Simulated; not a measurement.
# Re3B: response to strain, displacements and fields, part 2 of 3

The task, for Re3B: relax to small forces and stress, compute the phonons at Γ and, if it has a gap, its response to an electric field, read the electric field gradients at the nuclei and get the elastic tensor.

DFT LDA, scalar-relativistic, plane waves, PAW. The steps go on from the part before.

### 3 Linear response at Γ

input.yaml

```yaml
crystal:
  lattice:
    - [1.4336386298, -4.6388544802, 0.0]
    - [1.4336386298, 4.6388544802, 0.0]
    - [0.0, 0.0, 7.2390953555]
  atoms:
    - { symbol: Re, position: [0.5753624825, 0.4246375175, 0.25] }
    - { symbol: Re, position: [0.4246375175, 0.5753624825, 0.75] }
    - { symbol: Re, position: [0.8667395081, 0.1332604919, 0.0645751912] }
    - { symbol: Re, position: [0.1332604919, 0.8667395081, 0.5645751912] }
    - { symbol: Re, position: [0.1332604919, 0.8667395081, 0.9354248088] }
    - { symbol: Re, position: [0.8667395081, 0.1332604919, 0.4354248088] }
    - { symbol: B, position: [0.2546223748, 0.7453776252, 0.25] }
    - { symbol: B, position: [0.7453776252, 0.2546223748, 0.75] }
basis:
  ecutwfc: 420
kpoints:
  mp_grid: { grid: [12, 12, 6] }
hamiltonian:
  xc: lda
scf:
  occupations: { method: fermi_dirac, width: 0.15 }
output:
  eigenvalues: true
phonons:
  method: dfpt
  eigenvectors: true
```

Command:

```
$ dft run input.yaml --threads 2 --pin off --max-ram 6144MiB --backend cpu --events-out ev --progress --plain --runs-dir out
```

The program printed:

```text
Warning: RAYON_NUM_THREADS=2 ignored (pool sized by the plan → 2); use --threads N
band count auto-derived: 60 (N_el = 96.0; filled up to band 48; 58 by the electrons, moments and atoms)
zone centre: on kpoints.mp_grid the ground state, and the responses unless they are solved on pairs of k-points, stand on 242 of the mesh's 864 k-points, reduced under 2 symmetry operations, with k and −k counted as one. Each operation leaves every solved displacement unchanged or reverses it
Engine: dft, x86_64-unknown-linux-gnu
Pseudopotentials: kind: paw
Pseudopotential: Re, paw, valence charge 15, recommended cutoff 420 eV (normal), Re.paw
Pseudopotential: B, paw, valence charge 3, recommended cutoff 420 eV (normal), B.paw
Functional definition: SPW92
  exchange = slater_x
  correlation = pw_c
Crystal: 8 atoms, lattice volume = 96.286 Å³
Basis set: ecut = 420 eV, 1879 PW (Γ), exchange–correlation on 72×72×100 points (8 copies of the dense FFT grid, shifted against one another)
Bands: 60, of which v1, the nominal top of the filled ones, is band 48 counted from 1 (47 counted from 0)
Symmetry: 8 space group operations
k-points: 242 of 864 (irreducible under 2 space group operations, time reversal used)
Non-local potential: Re, projectors of the file, l = 0: 3, l = 1: 2, l = 2: 2, l = 3: 1
Non-local potential: B, projectors of the file, l = 0: 2, l = 1: 2, l = 2: 1
PAW form: soft (Blöchl's): semilocal exchange-correlation on the pseudo side does not see the compensation charge
PAW frozen core: Re, regenerated for the run's functional, and the local potential with it (the file was generated under x = pbe(κ = 0.804, μ = 0.2195149727645171), c = pbe(β = 0.06672455060314922))
PAW frozen core: B, regenerated for the run's functional, and the local potential with it (the file was generated under x = pbe(κ = 0.804, μ = 0.2195149727645171), c = pbe(β = 0.06672455060314922))
PAW one-centre angular grid: Re, 590 points (default); XC on 64 Gauss nodes
PAW one-centre angular grid: B, 110 points (default); XC on 64 Gauss nodes
Initial density: superposition of atomic densities (neutral atoms: chi_scale 0, normalization atom), corrected by the library's trained network
Initial wavefunctions: pseudopotential atomic-orbital guess
Functional: x = slater, c = lda
SCF iter   1: F=—  HF=-63947.384472 eV  |F-HF|=—  |Δ(HF+E_count)|=         —  Δρ=1.01e-2  dr2=7.50e-2  ethr=1.77e-3  ⟨swp⟩=5.1  Hψ=50102  notcnv=0
preconditioner: auto → Kerker (q_TF=auto, 2.727 Å⁻¹)  [metal: Δε(μ)=0.008 eV  Ē_g=6.758 eV  σ=0.150 eV  W_gap=0.01  n_scr=30 (ndim 8)  ℏωp=26.2 eV  f_vac=0.000  D(μ)=4.29/eV (n_scr^D=30)]
SCF iter   2: F=—  HF=-63947.376946 eV  |F-HF|=—  |Δ(HF+E_count)|=   7.53e-3  Δρ=5.80e-3  dr2=2.58e-2  ethr=7.81e-5  ⟨swp⟩=1.0  Hψ=16699  notcnv=0
SCF iter   3: F=—  HF=-63947.372286 eV  |F-HF|=—  |Δ(HF+E_count)|=   4.66e-3  Δρ=5.20e-4  dr2=2.54e-4  ethr=2.68e-5  ⟨swp⟩=2.0  Hψ=20316  notcnv=0
SCF iter   4: F=—  HF=-63947.372234 eV  |F-HF|=—  |Δ(HF+E_count)|=   5.28e-5  Δρ=7.35e-5  dr2=2.36e-6  ethr=2.65e-7  ⟨swp⟩=2.0  Hψ=20422  notcnv=0
SCF iter   5: F=—  HF=-63947.372235 eV  |F-HF|=—  |Δ(HF+E_count)|=   1.30e-6  Δρ=1.84e-5  dr2=3.72e-7  ethr=2.46e-9  ⟨swp⟩=2.5  Hψ=23606  notcnv=0
SCF iter   6: F=—  HF=-63947.372235 eV  |F-HF|=—  |Δ(HF+E_count)|=   8.09e-8  Δρ=2.79e-6  dr2=9.22e-9  ethr=3.87e-10  ⟨swp⟩=2.0  Hψ=20078  notcnv=0
SCF iter   7: F=—  HF=-63947.372235 eV  |F-HF|=—  |Δ(HF+E_count)|=   2.57e-9  Δρ=5.71e-7  dr2=4.07e-10  ethr=9.60e-12  ⟨swp⟩=2.0  Hψ=20377  notcnv=0
SCF iter   8: F=-63947.372235 eV  HF=-63947.372235 eV  |F-HF|=0.00e0  |Δ(HF+E_count)|=  5.09e-11  Δρ=9.26e-8  dr2=6.90e-12  ethr=1.00e-12  ⟨swp⟩=4.2  Hψ=69580  notcnv=0
SCF 1 converged in 8 iterations: F = -63947.372235 eV  dr2 = 6.90e-12
DFPT response loops at Γ: preconditioner auto → Kerker (q_TF=auto, 2.727 Å⁻¹) (partly filled bands, converged f_vac=0.000); β = 1.00, the filter's whole step (`scf.mixing.beta` (0.50) is not read by the response loops under this deck's `scf.mixing.preconditioner`; to damp them name `kerker` or `kerker_dos`, under which they read `scf.mixing.beta`, and type it under 1.00, their step now; both keys bind the ground state too); Broyden in place of MSR1
SCF converged after 8 iterations
Free energy (F): -63947.372235 eV
Harris-Foulkes:  -63947.372235 eV  (|F-HF|=0.00e0)
Internal energy: -63947.055169 eV  (E = F + TS)
E sigma→0 (E₀):  -63947.213702 eV
Entropy (-TS):   -0.317066 eV (-39.633 meV/atom)
Fermi energy:    23.884763 eV
--- Per-component energies (eV) ---
  E_band       = -396.311878
  E_kinetic    = 3366.354269
  E_local      = -4694.883625  (includes V_loc(G=0)·N_el)
  E_nonlocal   = 346.404721
  E_hartree    = 1698.744183
  E_xc         = -2477.422772
  E_vxc        = -1914.814443  (∫ρ·V_xc dr)
  E_paw        = -50556.203592  (= ΣΔE_a)
  E_vpaw       = -896.860699  (= ΣTr[D̂ρ^β])
  E_aug_tail   = -0.000462  (compensation charges beyond the density's cutoff)
  E_ewald      = -11632.054015
  E_core_change = 2.006125  (= ΣΔE_core)
  E_smearing   = -0.317066  (= −TS)
  E_closure    = -0.000000  (closes the sum)
  Σ components = -63947.372235   (vs F -63947.372235, Δ=0.00e0)
--- Band table (eV; the first three rows and the last of 242) ---
  k-point 0: bands = ["-56.4122", "-56.3398", "-56.3331", "-56.2969", "-56.2880", "-56.2692", "-18.8618", "-18.7002", "-18.5773", "-18.5258", "-18.5122", "-18.4290", "-18.2992", "-18.2057", "-18.0919", "-18.0630", "-18.0438", "-18.0054", "-17.9275", "-17.8762", "-17.8499", "-17.8486", "-17.7681", "-17.7027", "11.6349", "13.7859", "15.7859", "15.9325", "17.3522", "18.2220", "18.4095", "18.5825", "18.6803", "19.5754", "19.8797", "20.0600", "20.2129", "20.9128", "20.9805", "20.9878", "21.3972", "21.4737", "21.6754", "21.8346", "22.2500", "22.2771", "23.0106", "23.1246", "23.8488", "23.9248", "24.1883", "24.2320", "25.3065", "25.3820", "25.6959", "25.9823", "26.4076", "26.6665", "27.1273", "27.9420"]
  k-point 1: bands = ["-56.4093", "-56.3542", "-56.3214", "-56.2942", "-56.2900", "-56.2701", "-18.8501", "-18.7227", "-18.6528", "-18.5741", "-18.4146", "-18.4038", "-18.2256", "-18.1994", "-18.0999", "-18.0821", "-18.0461", "-18.0093", "-17.9170", "-17.9025", "-17.8513", "-17.8424", "-17.7678", "-17.7271", "11.7403", "13.5625", "15.8345", "16.1484", "17.3416", "17.7453", "18.3983", "18.5338", "18.9736", "19.5604", "19.8927", "20.1695", "20.3023", "20.7028", "20.8126", "21.0147", "21.5492", "21.6982", "21.7204", "21.7323", "22.3191", "22.3704", "22.8237", "22.9771", "23.7909", "24.0932", "24.2129", "24.3187", "25.4002", "25.4968", "25.7757", "26.1136", "26.3714", "26.5072", "26.8711", "27.6359"]
  k-point 2: bands = ["-56.4010", "-56.3719", "-56.3107", "-56.2952", "-56.2871", "-56.2733", "-18.8178", "-18.7586", "-18.7168", "-18.6589", "-18.3347", "-18.2964", "-18.1815", "-18.1241", "-18.1199", "-18.1034", "-18.0429", "-18.0194", "-17.9637", "-17.8954", "-17.8597", "-17.8461", "-17.7785", "-17.7719", "12.0444", "13.0595", "16.0925", "16.5479", "17.0962", "17.2636", "18.3405", "18.3552", "19.2701", "19.4778", "19.9513", "20.3470", "20.4564", "20.4754", "20.7491", "21.0562", "21.6283", "21.7167", "21.8239", "21.9186", "22.3459", "22.3985", "22.5411", "22.8884", "23.7736", "24.1513", "24.3591", "24.5208", "25.6358", "25.7387", "25.9582", "26.1558", "26.1837", "26.3940", "26.4092", "27.1104"]
  k-point 241: bands = ["-56.3623", "-56.3623", "-56.3254", "-56.3254", "-56.2821", "-56.2821", "-18.8518", "-18.8518", "-18.4655", "-18.4655", "-18.3472", "-18.3472", "-18.2131", "-18.2131", "-18.1011", "-18.1011", "-17.9555", "-17.9555", "-17.9493", "-17.9493", "-17.8977", "-17.8977", "-17.8692", "-17.8692", "13.5386", "13.5386", "15.4978", "15.4978", "16.2276", "16.2276", "18.1456", "18.1456", "19.2661", "19.2661", "20.2370", "20.2370", "20.4441", "20.4441", "21.1084", "21.1084", "21.4922", "21.4922", "21.7006", "21.7006", "23.1787", "23.1787", "23.1933", "23.1933", "24.0772", "24.0772", "24.4667", "24.4667", "25.2590", "25.2590", "25.9833", "25.9833", "26.5849", "26.5849", "26.7908", "26.7908"]
--- Phonons (Γ-DFPT): 9 representative perturbations + reference, on 242 of 864 k-points (Σ response iterations 31) ---
  k mesh reduced under 2 symmetry operations, with k and −k counted as one. Each operation leaves every solved displacement unchanged or reverses it
  ASR residual: 1.371e-3 → 0.000e0 eV/Å²; symmetrization residual: 1.222e-5 eV/Å²
  ASR residual per site (eV/Å²): 1.37e-3 1.37e-3 1.18e-3 1.18e-3 1.18e-3 1.18e-3 3.87e-5 3.87e-5
  Γ frequencies (cm⁻¹): 0.00 0.00 0.00 87.02 93.02 128.80 132.12 138.41 149.11 151.11 162.11 178.35 181.75 181.97 183.60 191.48 193.82 201.14 454.92 469.78 552.37 554.27 669.51 672.23
  non-analytic LO–TO correction: not included (Born effective charges unavailable; polar crystals: no LO–TO splitting at Γ)
```

It took 29 min on 2 threads of Intel Xeon at 2.50GHz (Skylake/Cascade Lake), shared host; peak memory 3.9 GiB.

Optical levels at the zone centre, without the three acoustic modes (i: imaginary):

```csv
cm⁻¹,meV,modes
87,10.8,1
93,11.5,1
129,16.0,1
132,16.4,1
138,17.2,1
149,18.5,1
151,18.7,1
162,20.1,1
178,22.1,1
182,22.5,1
182,22.6,1
184,22.8,1
191,23.7,1
194,24.0,1
201,24.9,1
455,56.4,1
470,58.2,1
552,68.5,1
554,68.7,1
670,83.0,1
672,83.3,1
```

Displacements in the lowest optical mode (87 cm⁻¹), eigenvector over the root of the mass, scaled so that the longest move is 1.

```csv
atom,x,y,z
Re1,0.00,0.00,-0.18
Re2,0.00,0.00,-0.18
Re3,0.00,1.00,0.07
Re4,0.00,-1.00,0.07
Re5,0.00,1.00,0.07
Re6,0.00,-1.00,0.07
B7,0.00,0.00,0.76
B8,0.00,0.00,0.76
```

Displacements in the highest mode (672 cm⁻¹), eigenvector over the root of the mass, scaled so that the longest move is 1.

```csv
atom,x,y,z
Re1,-0.01,0.00,0.00
Re2,0.01,0.00,0.00
Re3,-0.02,0.00,0.00
Re4,0.02,0.00,0.00
Re5,0.02,0.00,0.00
Re6,-0.02,0.00,0.00
B7,1.00,0.00,0.00
B8,-1.00,0.00,0.00
```

### 4 Electric field gradients at the nuclei

input.yaml, as its differences from that of step 3:

```diff
@@ -23,5 +23,11 @@
 output:
+  forces: true
+  stress: true
   eigenvalues: true
-phonons:
-  method: dfpt
-  eigenvectors: true
+  efg: {}
+checkpoint:
+  read: start.run
+  write: ck
+  compress: false
+  write_wavefunctions: false
+  write_every: 100000
```

Command:

```
$ dft run input.yaml --threads 2 --pin off --max-ram 6144MiB --backend cpu --events-out ev --progress --plain --runs-dir out
```

The program printed:

```text
Warning: RAYON_NUM_THREADS=2 ignored (pool sized by the plan → 2); use --threads N
band count auto-derived: 60 (N_el = 96.0; filled up to band 48; 58 by the electrons, moments and atoms)
Re: output.efg is read without spin–orbit coupling, which moves field gradients at and beside such atoms by some per cent and up to a factor of two; PAW files take it under magnetization.noncollinear and magnetization.spin_orbit
[... 7 set-up lines as earlier in the session ...]
Crystal: 8 atoms, lattice volume = 96.286 Å³
Basis set: ecut = 420 eV, 1879 PW (Γ)
Bands: 60, of which v1, the nominal top of the filled ones, is band 48 counted from 1 (47 counted from 0)
[... 2 set-up lines as earlier in the session ...]
k-points: 172 of 864
[... 7 set-up lines as earlier in the session ...]
Initial density: read from a saved state, or passed on in memory by an earlier SCF of this step, an earlier step, the calling program or the single point that the run made first
[... 2 set-up lines as earlier in the session ...]
iter 1 solved again at ethr=3.28e-8 eV; its pass at ethr=3.10e-3 eV (dr2=3.15e-5 eV) is discarded
SCF iter   1: F=—  HF=-63947.372237 eV  |F-HF|=—  |Δ(HF+E_count)|=         —  Δρ=2.75e-7  dr2=4.57e-11  ethr=3.28e-8  ⟨swp⟩=4.1  Hψ=63418  notcnv=0
eigensolver tolerance schedule: the retry pair's looser diagonalisation over-reported the residual by 690473.23 of it (diagonalisation noise at an unbounded share of the residual, at the tolerance the schedule requests for it); recorded, not acted on — ethr = c·dr2/N_el stays at c = 1.0e-1
preconditioner: auto → Kerker (q_TF=auto, 2.727 Å⁻¹)  [metal: Δε(μ)=0.019 eV  Ē_g=6.779 eV  σ=0.150 eV  W_gap=0.03  n_scr=30 (ndim 8)  ℏωp=26.2 eV  f_vac=0.000  D(μ)=4.29/eV (n_scr^D=30)]
iter 2 did not close the SCF: its close was put off for the readings that it lacked (scf_convergence_deferred on its scf_iter line)
SCF iter   2: F=-63947.372238 eV  HF=-63947.372238 eV  |F-HF|=2.18e-11  |Δ(HF+E_count)|=   5.08e-7  Δρ=1.20e-7  dr2=7.89e-12  ethr=1.00e-12  ⟨swp⟩=3.1  Hψ=25547  notcnv=0
iter 3 did not close the SCF: its close was put off for the readings that it lacked (scf_convergence_deferred on its scf_iter line)
SCF iter   3: F=-63947.372238 eV  HF=-63947.372238 eV  |F-HF|=2.18e-11  |Δ(HF+E_count)|=  7.28e-12  Δρ=8.30e-8  dr2=3.76e-12  ethr=1.00e-12  ⟨swp⟩=1.0  Hψ=10320  notcnv=0
iter 4 did not close the SCF: its close was put off for the readings that it lacked (scf_convergence_deferred on its scf_iter line)
SCF iter   4: F=-63947.372238 eV  HF=-63947.372238 eV  |F-HF|=7.28e-12  |Δ(HF+E_count)|=  3.64e-11  Δρ=4.23e-8  dr2=1.11e-12  ethr=1.00e-12  ⟨swp⟩=1.0  Hψ=10320  notcnv=0
iter 5 did not close the SCF: its close was put off for the readings that it lacked (scf_convergence_deferred on its scf_iter line)
SCF iter   5: F=-63947.372238 eV  HF=-63947.372238 eV  |F-HF|=1.46e-11  |Δ(HF+E_count)|=  4.37e-11  Δρ=3.82e-8  dr2=9.18e-13  ethr=1.00e-12  ⟨swp⟩=1.0  Hψ=10320  notcnv=0
SCF iter   6: F=-63947.372238 eV  HF=-63947.372238 eV  |F-HF|=2.18e-11  |Δ(HF+E_count)|=  3.64e-11  Δρ=3.76e-8  dr2=8.86e-13  ethr=1.00e-12  ⟨swp⟩=1.0  Hψ=21340  notcnv=0
SCF 1 converged in 6 iterations: F = -63947.372238 eV  dr2 = 8.86e-13
SCF converged after 6 iterations
Free energy (F): -63947.372238 eV
Harris-Foulkes:  -63947.372238 eV  (|F-HF|=2.18e-11)
Internal energy: -63947.055172 eV  (E = F + TS)
E sigma→0 (E₀):  -63947.213705 eV
Entropy (-TS):   -0.317066 eV (-39.633 meV/atom)
Fermi energy:    23.884764 eV
--- Per-component energies (eV) ---
  E_band       = -396.311878
  E_kinetic    = 3366.354281
  E_local      = -4694.883626  (includes V_loc(G=0)·N_el)
  E_nonlocal   = 346.404723
  E_hartree    = 1698.744176
  E_xc         = -2477.422778
  E_vxc        = -1914.814440  (∫ρ·V_xc dr)
  E_paw        = -50556.203596  (= ΣΔE_a)
  E_vpaw       = -896.860699  (= ΣTr[D̂ρ^β])
  E_aug_tail   = -0.000462  (compensation charges beyond the density's cutoff)
  E_ewald      = -11632.054015
  E_core_change = 2.006125  (= ΣΔE_core)
  E_smearing   = -0.317066  (= −TS)
  E_closure    = 0.000000  (closes the sum)
  Σ components = -63947.372238   (vs F -63947.372238, Δ=0.00e0)
--- Forces (eV/Å), atoms counted from 1 ---
  atom   1  Re     0.00000000    -0.00012055     0.00000000
  atom   2  Re    -0.00000000     0.00012055    -0.00000000
  atom   3  Re     0.00000000    -0.00010815    -0.00024353
  atom   4  Re     0.00000000     0.00010815    -0.00024353
  atom   5  Re    -0.00000000     0.00010815     0.00024353
  atom   6  Re    -0.00000000    -0.00010815     0.00024353
  atom   7  B      0.00000000     0.00013695    -0.00000000
  atom   8  B     -0.00000000    -0.00013695     0.00000000
  max |Σ_I F_I| component: 5.53e-17 eV/Å
--- Stress (GPa, compression-positive) ---
       -0.004964       0.000000      -0.000000
        0.000000      -0.006278       0.000000
       -0.000000       0.000000       0.001371
  P = ⅓ Tr σ = -0.0033 GPa (-0.033 kbar)
--- PAW observables at the nuclei: V_zz in 10²¹ V/m², potentials from the cell's mean, atoms counted from 1 ---
  atom   1  Re V_zz =   +10.494003   η = 0.1681   by run symmetry: allowed
            electrostatic potential = -15143.604113 V   contact ρ = none
  atom   2  Re V_zz =   +10.494003   η = 0.1681   by run symmetry: allowed
            electrostatic potential = -15143.604113 V   contact ρ = none
  atom   3  Re V_zz =    -5.871750   η = 0.9598   by run symmetry: allowed
            electrostatic potential = -15143.648885 V   contact ρ = none
  atom   4  Re V_zz =    -5.871750   η = 0.9598   by run symmetry: allowed
            electrostatic potential = -15143.648885 V   contact ρ = none
  atom   5  Re V_zz =    -5.871750   η = 0.9598   by run symmetry: allowed
            electrostatic potential = -15143.648885 V   contact ρ = none
  atom   6  Re V_zz =    -5.871750   η = 0.9598   by run symmetry: allowed
            electrostatic potential = -15143.648885 V   contact ρ = none
  atom   7  B  V_zz =    -0.443264   η = 0.6536   by run symmetry: allowed
            electrostatic potential = -345.911696 V   contact ρ = none
  atom   8  B  V_zz =    -0.443264   η = 0.6536   by run symmetry: allowed
            electrostatic potential = -345.911696 V   contact ρ = none
--- Band table (eV; the first three rows and the last of 172) ---
  k-point 0: bands = ["-56.4122", "-56.3398", "-56.3331", "-56.2969", "-56.2880", "-56.2692", "-18.8618", "-18.7002", "-18.5773", "-18.5258", "-18.5122", "-18.4290", "-18.2992", "-18.2057", "-18.0919", "-18.0630", "-18.0438", "-18.0054", "-17.9275", "-17.8762", "-17.8499", "-17.8486", "-17.7681", "-17.7027", "11.6349", "13.7859", "15.7859", "15.9325", "17.3522", "18.2220", "18.4095", "18.5825", "18.6803", "19.5754", "19.8797", "20.0600", "20.2129", "20.9128", "20.9805", "20.9878", "21.3972", "21.4737", "21.6754", "21.8346", "22.2500", "22.2771", "23.0106", "23.1246", "23.8488", "23.9248", "24.1883", "24.2320", "25.3065", "25.3820", "25.6959", "25.9823", "26.4076", "26.6665", "27.1273", "27.9420"]
  k-point 1: bands = ["-56.4093", "-56.3542", "-56.3214", "-56.2942", "-56.2900", "-56.2701", "-18.8501", "-18.7227", "-18.6528", "-18.5741", "-18.4146", "-18.4038", "-18.2256", "-18.1994", "-18.0999", "-18.0821", "-18.0461", "-18.0093", "-17.9170", "-17.9025", "-17.8513", "-17.8424", "-17.7678", "-17.7271", "11.7403", "13.5625", "15.8345", "16.1484", "17.3416", "17.7453", "18.3983", "18.5338", "18.9736", "19.5604", "19.8927", "20.1695", "20.3023", "20.7028", "20.8126", "21.0147", "21.5492", "21.6982", "21.7204", "21.7323", "22.3191", "22.3704", "22.8237", "22.9771", "23.7909", "24.0932", "24.2129", "24.3187", "25.4002", "25.4968", "25.7757", "26.1136", "26.3714", "26.5072", "26.8711", "27.6359"]
  k-point 2: bands = ["-56.4010", "-56.3719", "-56.3107", "-56.2952", "-56.2871", "-56.2733", "-18.8178", "-18.7586", "-18.7168", "-18.6589", "-18.3347", "-18.2964", "-18.1815", "-18.1241", "-18.1199", "-18.1034", "-18.0429", "-18.0194", "-17.9637", "-17.8954", "-17.8597", "-17.8461", "-17.7785", "-17.7719", "12.0444", "13.0595", "16.0925", "16.5479", "17.0962", "17.2636", "18.3405", "18.3552", "19.2701", "19.4778", "19.9513", "20.3470", "20.4564", "20.4754", "20.7491", "21.0562", "21.6283", "21.7167", "21.8239", "21.9186", "22.3459", "22.3985", "22.5411", "22.8884", "23.7736", "24.1513", "24.3591", "24.5208", "25.6358", "25.7387", "25.9582", "26.1558", "26.1837", "26.3940", "26.4092", "27.1104"]
  k-point 171: bands = ["-56.3623", "-56.3623", "-56.3255", "-56.3255", "-56.2821", "-56.2821", "-18.8518", "-18.8518", "-18.4655", "-18.4655", "-18.3472", "-18.3472", "-18.2131", "-18.2131", "-18.1011", "-18.1011", "-17.9555", "-17.9555", "-17.9493", "-17.9493", "-17.8977", "-17.8977", "-17.8692", "-17.8692", "13.5386", "13.5386", "15.4978", "15.4978", "16.2277", "16.2277", "18.1456", "18.1456", "19.2661", "19.2661", "20.2370", "20.2370", "20.4441", "20.4441", "21.1084", "21.1084", "21.4922", "21.4922", "21.7006", "21.7006", "23.1787", "23.1787", "23.1933", "23.1933", "24.0772", "24.0772", "24.4667", "24.4667", "25.2590", "25.2590", "25.9833", "25.9833", "26.5849", "26.5849", "26.7908", "26.7908"]
```

Run time: 45 s. Hardware: 2 threads of Intel Xeon at 2.50GHz (Skylake/Cascade Lake), shared host; peak memory 0.9 GiB.

One row a distinct site:

```csv
atom,V_zz (10²¹ V/m²),η
Re1,10.49,0.17
Re3,-5.87,0.96
B7,-0.443,0.65
```

(Continued in part 3 of 3.)
